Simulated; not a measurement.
**The first electron to leave Ge³⁺**

Aim: remove one electron from each of the outer sub-shells of Ge³⁺ ([Ar] 3d10 4s1) in turn, let the ion relax, and find the cheapest removal. The parent's configuration is the lowest that an earlier search found at this level.

Method: scalar-relativistic Kohn-Sham, PBEsol, spin-polarised, spherical densities, finite nucleus; open shells are filled with parallel spins first. Code: a radial shooting solver on a logarithmic mesh, Libxc functionals.

1 further run of the same task is left out (set aside as unsound or not needed).

## 1. The atom as given

```
element            : germanium (Z = 32)
charge             : +3
electrons          : 29
configuration      : [Ar] 3d10 4s1
nuclear rms radius : 4.0742 fm
```

The outer shells:

Ge³⁺
```
[Ar] core
3d [↑↓][↑↓][↑↓][↑↓][↑↓]
4s [↑ ]
```

## 2. The parent, Ge³⁺

The parent was computed earlier with the same settings: E = -2095.177976 hartree. Its outer levels (eV):

| level | occupation | energy (eV) |
| --- | --- | --- |
| 3s up | 1 | -202.16 |
| 3s down | 1 | -202.05 |
| 3p up | 3 | -149.47 |
| 3p down | 3 | -149.34 |
| 3d up | 5 | -63.215 |
| 3d down | 5 | -62.927 |
| 4s up | 1 | -41.197 |
| 4s down | 0 | -39.352 |

## 3. Remove 4s: [Ar] 3d10

The run's settings:

```text
Z 32
configuration [Ar] 3d10
relativity scalar-relativistic
functional pbe_sol,pbe_sol
spin polarised
nucleus finite rms 4.0742 fm
c 137.035999084
```

## 4. Remove 3d: [Ar] 3d9 4s1

Input: that of step 3 with these lines changed.

```diff
@@ -1,3 +1,3 @@
 Z 32
-configuration [Ar] 3d10
+configuration [Ar] 3d9 4s1
 relativity scalar-relativistic
```

## 5. Remove 3p: [Ne] 3s2 3p5 3d10 4s1

Input: that of step 4 with these lines changed.

```diff
@@ -1,3 +1,3 @@
 Z 32
-configuration [Ar] 3d9 4s1
+configuration [Ne] 3s2 3p5 3d10 4s1
 relativity scalar-relativistic
```

## 6. Remove 3s: [Ne] 3s1 3p6 3d10 4s1

The run's settings:

```text
Z 32
configuration [Ne] 3s1 3p6 3d10 4s1
relativity scalar-relativistic
functional pbe_sol,pbe_sol
spin polarised
nucleus finite rms 4.0742 fm
c 137.035999084
```

## 7. Ion rearranged (move 3d to 4p after a removal): [Ar] 3d9 4p1

Input: that of step 6 with these lines changed.

```diff
@@ -1,3 +1,3 @@
 Z 32
-configuration [Ne] 3s1 3p6 3d10 4s1
+configuration [Ar] 3d9 4p1
 relativity scalar-relativistic
```

Before running it: what results should come out? Wanted: for each run, case; final configuration; Δ-SCF; −ε of the level emptied.

As calculated:

| case | final configuration | Δ-SCF (eV) | −ε of the level emptied (eV) |
| --- | --- | --- | --- |
| remove 4s | [Ar] 3d10 | 46.592 | 41.197 |
| remove 3d | [Ar] 3d9 4s1 | 74.839 | 62.927 |
| ion rearranged (move 3d to 4p after a removal) | [Ar] 3d9 4p1 | 86.806 | - |
| remove 3p | [Ne] 3s2 3p5 3d10 4s1 | 161.91 | 149.34 |
| remove 3s | [Ne] 3s1 3p6 3d10 4s1 | 214.85 | 202.05 |

**Reading.** The 4s electron leaves first, at 46.592 eV; the next cheapest, 3d, costs 74.839 eV. 4s is also the highest occupied level of the parent. NIST lists 45.716 eV (measured), between the same two configurations. 

**Sources of the measured values.**

From NIST: ionisation energy of Ge³⁺ 45.7155 eV.

Run times: 6 timed runs behind this took 0.18 to 0.2 s of wall time each (median 0.19 s), on one thread (processor not recorded).
